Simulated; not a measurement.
**Hf2S: tests of the settings**

Aim, for Hf2S: sweep the k-point mesh shifted by half a step.

Program: an electronic-structure code. Level of theory: DFT r2SCAN, scalar-relativistic, plane waves, PAW. These are calculated values, not measurements.

3 further runs of the same task are left out: 3 for a known fault of the program. Runs told in other sessions of the task aren't counted.

## Step 1: The structure to begin with

The structure is hexagonal, space group P6_3/mmc (No. 194). Conventional cell: a = 3.374 Å, b = 3.374 Å, c = 11.717 Å, α = 90.00°, β = 90.00°, γ = 120.00°. Hf (site symmetry 3m) is surrounded by 3 S at 2.62 Å. S (site symmetry -6m2) has 6 Hf at 2.62 Å in its first shell of neighbours.

As a file:

```cif
data_structure
_symmetry_space_group_name_H-M 'P 1'
_symmetry_Int_Tables_number 1
_cell_length_a 3.3743
_cell_length_b 3.3743
_cell_length_c 11.7174
_cell_angle_alpha 90.000
_cell_angle_beta 90.000
_cell_angle_gamma 120.000
_cell_volume 115.54
loop_
_atom_site_label
_atom_site_type_symbol
_atom_site_fract_x
_atom_site_fract_y
_atom_site_fract_z
_atom_site_occupancy
Hf1 Hf 0.66667 0.33333 0.89981 1
Hf2 Hf 0.33333 0.66667 0.39981 1
Hf3 Hf 0.66667 0.33333 0.60019 1
Hf4 Hf 0.33333 0.66667 0.10019 1
S1 S 0.00000 0.00000 0.75000 1
S2 S 0.00000 0.00000 0.25000 1
```

The structure comes from the Materials Project (structure only); it is used as listed.

## Step 2: The base input

File input.yaml:

```yaml
crystal:
  lattice:
    - [3.3742737662, 0.0, 0.0]
    - [-1.6871368831, 2.9222068008, 0.0]
    - [0.0, 0.0, 11.71740703]
  atoms:
    - { symbol: Hf, position: [0.66666667, 0.33333333, 0.89981164] }
    - { symbol: Hf, position: [0.33333333, 0.66666667, 0.39981164] }
    - { symbol: Hf, position: [0.66666667, 0.33333333, 0.60018836] }
    - { symbol: Hf, position: [0.33333333, 0.66666667, 0.10018836] }
    - { symbol: S, position: [0.0, 0.0, 0.75] }
    - { symbol: S, position: [0.0, 0.0, 0.25] }
basis:
  ecutwfc: 500
kpoints:
  mp_grid: { grid: [12, 12, 4] }
hamiltonian:
  xc: r2scan
scf:
  occupations: { method: gaussian, width: 0.1 }
output:
  forces: true
  stress: true
  eigenvalues: true
  populations: true
  write_density: true
  write_potential: true
  elf: true
  volumetric_format: npy
```

Its results, from an earlier run: -10791.8154 eV/atom at zero smearing, pressure 0.89 GPa, largest force 0.015 eV/Å, no gap on the mesh, in 8 SCF cycles and 2.1 min.

## Step 3: K-point mesh shifted by half a step set to 6×6×1

File input.yaml:

```yaml
crystal:
  lattice:
    - [3.3742737662, 0.0, 0.0]
    - [-1.6871368831, 2.9222068008, 0.0]
    - [0.0, 0.0, 11.71740703]
  atoms:
    - { symbol: Hf, position: [0.6666666667, 0.3333333333, 0.89981164] }
    - { symbol: Hf, position: [0.3333333333, 0.6666666667, 0.39981164] }
    - { symbol: Hf, position: [0.6666666667, 0.3333333333, 0.60018836] }
    - { symbol: Hf, position: [0.3333333333, 0.6666666667, 0.10018836] }
    - { symbol: S, position: [0.0, 0.0, 0.75] }
    - { symbol: S, position: [0.0, 0.0, 0.25] }
basis:
  ecutwfc: 500
kpoints:
  mp_grid: { grid: [6, 6, 1], shift: [0.5, 0.5, 0] }
hamiltonian:
  xc: r2scan
scf:
  occupations: { method: gaussian, width: 0.1 }
output:
  forces: true
  stress: true
  eigenvalues: true
```

On the command line:

```bash
$ dft run input.yaml --threads 1 --pin off --max-ram 2560MiB --backend cpu --events-out ev --progress --plain --runs-dir out
```

Output:

```text
Warning: crystal.symmetry: narrowed to the stabiliser of the k-point mesh — unitary ops 24 → 8; excluded 16 operations that carry a point of the 6×6×1 mesh (shift [0.5, 0.5, 0]) off the mesh (the run samples exactly the mesh kpoints.mp_grid names, as under crystal.symmetry.detect: false, and its converged state has the mesh's symmetry, not the crystal's; ε∞, the Born charges and the force constants of a linear response (`dielectric:` by the response, `phonons.method: dfpt`) are averaged over those of the crystal's operations that the state keeps within a tolerance, where `mesh_tensors`, `unaveraged_element` or `gamma_mean_max_change_ev_ang2` stands beside them; a row that `dielectric.field_direction` solves alone is averaged likewise, with nothing beside; a Γ-centred mesh of equal divisions is mapped onto itself by every operation and keeps the whole group, as does a half-shifted one under kpoints.further_shifts: images)
Warning: RAYON_NUM_THREADS=1 ignored (pool sized by the plan → 1); use --threads N
Engine: dft, x86_64-unknown-linux-gnu
Pseudopotentials: kind: paw
Pseudopotential: Hf, paw, valence charge 26, recommended cutoff 500 eV (meta_gga), Hf.paw
Pseudopotential: S, paw, valence charge 6, recommended cutoff 500 eV (meta_gga), S.paw
Functional definition: r2SCAN
  parameter k0 = 0.174
  parameter k1 = 0.065
  parameter a1 = 4.9479
  exchange = r2scan_x(k0 = k0, k1 = k1, a1 = a1)
  correlation = r2scan_c
Crystal: 6 atoms, lattice volume = 115.537 Å³
Basis set: ecut = 500 eV, 2923 PW (Γ), exchange–correlation on 100×100×360 points (64 copies of the dense FFT grid, shifted against one another)
Bands: 70, of which v1, the nominal top of the filled ones, is band 58 counted from 1 (57 counted from 0)
Symmetry: 8 space group operations
k-points: 12 of 36
Non-local potential: Hf, projectors of the file, l = 0: 3, l = 1: 2, l = 2: 2, l = 3: 3
Non-local potential: S, projectors of the file, l = 0: 2, l = 1: 2, l = 2: 2
PAW form: soft (Blöchl's): semilocal exchange-correlation on the pseudo side does not see the compensation charge
PAW frozen core: Hf, regenerated for the run's functional (the file was generated under x = pbe(κ = 0.804, μ = 0.2195149727645171), c = pbe(β = 0.06672455060314922))
PAW frozen core: S, regenerated for the run's functional (the file was generated under x = pbe(κ = 0.804, μ = 0.2195149727645171), c = pbe(β = 0.06672455060314922))
PAW one-centre angular grid: Hf, 974 points (default); XC on 160 Gauss nodes
PAW one-centre angular grid: S, 302 points (default); XC on 160 Gauss nodes
Initial density: superposition of atomic densities (neutral atoms: chi_scale 0, normalization atom), corrected by the library's trained network
Initial wavefunctions: pseudopotential atomic-orbital guess
Functional: x = r2scan, c = r2scan; τ floored in thin density (d = 2e-4 eV/Å³)
SCF iter   1: F=—  HF=-64750.663689 eV  |F-HF|=—  |Δ(HF+E_count)|=         —  Δρ=9.20e-3  dr2=1.18e-1  dr2_τ=1.15e-1  ethr=1.77e-3  ⟨swp⟩=5.2  Hψ=2712  notcnv=0  defer=1
preconditioner: auto → Kerker (q_TF=auto, 2.730 Å⁻¹)  [metal: Δε(μ)=0.016 eV  Ē_g=17.998 eV  σ=0.100 eV  W_gap=0.09  n_scr=52 (ndim 8)  ℏωp=35.9 eV  f_vac=0.000  D(μ)=5.05/eV (n_scr^D=52)]
SCF iter   2: F=—  HF=-64750.756909 eV  |F-HF|=—  |Δ(HF+E_count)|=   9.32e-2  Δρ=5.46e-3  dr2=5.28e-2  dr2_τ=4.36e-3  ethr=1.01e-4  ⟨swp⟩=2.0  Hψ=1750  notcnv=0  defer=62
SCF iter   3: F=—  HF=-64750.755510 eV  |F-HF|=—  |Δ(HF+E_count)|=   1.40e-3  Δρ=4.14e-3  dr2=3.56e-2  dr2_τ=7.50e-4  ethr=4.55e-5  ⟨swp⟩=2.0  Hψ=1114  notcnv=0  defer=62
SCF iter   4: F=—  HF=-64750.756202 eV  |F-HF|=—  |Δ(HF+E_count)|=   6.92e-4  Δρ=1.02e-3  dr2=5.13e-3  dr2_τ=8.19e-5  ethr=3.07e-5  ⟨swp⟩=2.0  Hψ=1284  notcnv=0  defer=62
SCF iter   5: F=—  HF=-64750.755702 eV  |F-HF|=—  |Δ(HF+E_count)|=   5.00e-4  Δρ=3.37e-4  dr2=6.35e-4  dr2_τ=8.05e-6  ethr=4.43e-6  ⟨swp⟩=2.0  Hψ=921  notcnv=0  defer=62
SCF iter   6: F=—  HF=-64750.755629 eV  |F-HF|=—  |Δ(HF+E_count)|=   7.27e-5  Δρ=9.41e-5  dr2=1.81e-5  dr2_τ=3.00e-7  ethr=5.47e-7  ⟨swp⟩=2.1  Hψ=1281  notcnv=0  defer=62
SCF iter   7: F=—  HF=-64750.755638 eV  |F-HF|=—  |Δ(HF+E_count)|=   8.78e-6  Δρ=2.76e-5  dr2=1.09e-6  dr2_τ=2.62e-8  ethr=1.56e-8  ⟨swp⟩=2.0  Hψ=1287  notcnv=0  defer=62
SCF iter   8: F=—  HF=-64750.755639 eV  |F-HF|=—  |Δ(HF+E_count)|=   6.31e-7  Δρ=7.77e-6  dr2=1.04e-7  dr2_τ=2.90e-9  ethr=9.38e-10  ⟨swp⟩=2.0  Hψ=1471  notcnv=0  defer=62
SCF iter   9: F=-64750.755639 eV  HF=-64750.755639 eV  |F-HF|=3.05e-9  |Δ(HF+E_count)|=   3.70e-8  Δρ=2.25e-6  dr2=4.90e-9  dr2_τ=6.76e-10  ethr=8.62e-11  ⟨swp⟩=8.6  Hψ=3495  notcnv=0
SCF 1 converged in 9 iterations: F = -64750.755639 eV  dr2 = 4.90e-9
SCF converged after 9 iterations
Free energy (F): -64750.755639 eV
Harris-Foulkes:  -64750.755639 eV  (|F-HF|=3.05e-9)
Internal energy: -64750.730686 eV  (E = F + TS)
E sigma→0 (E₀):  -64750.743162 eV
Entropy (-TS):   -0.024953 eV (-4.159 meV/atom)
Fermi energy:    18.534116 eV
--- Per-component energies (eV) ---
  E_band       = 10.405559
  E_kinetic    = 1913.800482
  E_local      = -22269.583164  (includes V_loc(G=0)·N_el)
  E_nonlocal   = -4939.490378
  E_hartree    = 10463.215399
  E_xc         = -1319.764909
  E_vxc        = -1365.098819  (∫ρ·V_xc dr)
  E_paw        = -29025.754278  (= ΣΔE_a)
  E_vpaw       = 5678.409543  (= ΣTr[D̂ρ^β])
  E_aug_tail   = -0.000002  (compensation charges beyond the density's cutoff)
  E_vtau       = 65.937390  (kinetic-family band-sum trace: ∫τ·v_τ [+ j·A + Jᵃ·Aᵃ] dr)
  E_ewald      = -19574.220391
  E_core_change = 1.066554  (= ΣΔE_core)
  E_smearing   = -0.024953  (= −TS)
  E_closure    = -0.000000  (closes the sum)
  Σ components = -64750.755639   (vs F -64750.755639, Δ=0.00e0)
--- Forces (eV/Å), atoms counted from 1 ---
  atom   1  Hf    -0.04530254     0.02615544     0.03347887
  atom   2  Hf     0.04530254    -0.02615544     0.03347887
  atom   3  Hf    -0.04530254     0.02615544    -0.03347887
  atom   4  Hf     0.04530254    -0.02615544    -0.03347887
  atom   5  S      0.02341162    -0.01351670     0.00000000
  atom   6  S     -0.02341162     0.01351670     0.00000000
  max |Σ_I F_I| component: 1.39e-17 eV/Å
--- Stress (GPa, compression-positive) ---
        0.450823      -0.184678       0.000000
       -0.184678       0.237575       0.000000
        0.000000       0.000000       3.145770
  P = ⅓ Tr σ = 1.2781 GPa (12.781 kbar)
--- Band table (eV; the first three rows and the last of 12) ---
  k-point 0: bands = ["-45.5828", "-45.5797", "-45.5362", "-45.5331", "-13.9554", "-13.8445", "-13.5968", "-13.5359", "-13.4746", "-13.4636", "-13.4276", "-13.3989", "-13.3827", "-13.3549", "-13.3507", "-13.3369", "2.4170", "2.5006", "5.9808", "5.9809", "5.9832", "5.9913", "5.9921", "5.9935", "5.9951", "5.9972", "6.0017", "6.0065", "6.0083", "6.0108", "6.0194", "6.0210", "6.0228", "6.0251", "6.0257", "6.0297", "6.0304", "6.0313", "6.0355", "6.0371", "6.0372", "6.0392", "6.0589", "6.0593", "6.0617", "6.0621", "10.6357", "11.4375", "13.2979", "13.8750", "14.3672", "14.6641", "14.7561", "15.7499", "16.1560", "17.4146", "18.5890", "18.5948", "19.0479", "19.2857", "19.3587", "19.6018", "20.0979", "20.3026", "21.1535", "21.2039", "21.2842", "21.3354", "21.6580", "21.7885"]
  k-point 1: bands = ["-45.5670", "-45.5640", "-45.5342", "-45.5311", "-13.8948", "-13.8123", "-13.7586", "-13.7106", "-13.5837", "-13.5507", "-13.4947", "-13.4699", "-13.4415", "-13.3866", "-13.3751", "-13.3626", "2.9421", "2.9664", "5.9847", "5.9853", "5.9872", "5.9917", "5.9966", "5.9984", "5.9997", "6.0052", "6.0122", "6.0172", "6.0179", "6.0205", "6.0206", "6.0213", "6.0234", "6.0258", "6.0267", "6.0272", "6.0282", "6.0353", "6.0377", "6.0400", "6.0424", "6.0434", "6.0438", "6.0468", "6.0501", "6.0549", "11.7043", "11.7735", "12.0136", "12.1447", "13.9446", "14.0405", "15.5226", "15.5794", "16.5713", "17.0279", "17.6401", "17.7259", "18.6536", "19.5820", "19.7986", "19.9089", "20.7757", "20.9738", "21.4679", "21.5422", "21.8732", "22.6017", "22.6683", "22.6736"]
  k-point 2: bands = ["-45.5526", "-45.5496", "-45.5356", "-45.5327", "-13.8882", "-13.8736", "-13.8413", "-13.8222", "-13.6000", "-13.5714", "-13.5518", "-13.4993", "-13.4907", "-13.4119", "-13.4089", "-13.3943", "3.3552", "3.3766", "5.9809", "5.9816", "5.9894", "5.9974", "6.0001", "6.0023", "6.0064", "6.0096", "6.0108", "6.0159", "6.0168", "6.0208", "6.0233", "6.0245", "6.0254", "6.0290", "6.0300", "6.0310", "6.0315", "6.0334", "6.0376", "6.0392", "6.0457", "6.0475", "6.0483", "6.0495", "6.0594", "6.0665", "10.8209", "10.9134", "12.2317", "12.3460", "13.6318", "13.6961", "15.9803", "16.0824", "16.6399", "16.9441", "17.2007", "17.5178", "18.5243", "19.2690", "19.5371", "20.9402", "21.8714", "21.9852", "22.2902", "22.5416", "23.2277", "23.3927", "23.7063", "23.7805"]
  k-point 11: bands = ["-45.5559", "-45.5529", "-45.5349", "-45.5319", "-13.8889", "-13.8670", "-13.8401", "-13.8126", "-13.5791", "-13.5495", "-13.5382", "-13.5172", "-13.4877", "-13.4019", "-13.3902", "-13.3785", "3.2663", "3.2973", "5.9819", "5.9833", "5.9897", "5.9951", "6.0016", "6.0039", "6.0070", "6.0075", "6.0117", "6.0145", "6.0180", "6.0207", "6.0214", "6.0242", "6.0248", "6.0262", "6.0304", "6.0329", "6.0337", "6.0345", "6.0373", "6.0391", "6.0405", "6.0446", "6.0475", "6.0496", "6.0510", "6.0669", "10.8608", "11.0541", "12.1160", "12.2917", "13.9287", "14.0886", "15.7300", "15.9620", "16.6953", "16.7004", "17.2638", "17.5247", "18.2331", "19.4785", "19.7381", "20.8885", "21.8165", "21.9236", "22.0635", "22.3765", "22.8687", "23.0803", "23.3825", "23.3861"]
```

It took 26 s on 1 thread of Intel Xeon at 2.50GHz (Skylake/Cascade Lake), shared host; peak memory 0.68 GiB.

This run gives -10791.7905 eV/atom at zero smearing, pressure 1.28 GPa, largest force 0.062 eV/Å and no gap on the mesh. The log warns that the mesh lowers the symmetry.

(Continued in part 2 of 2.)
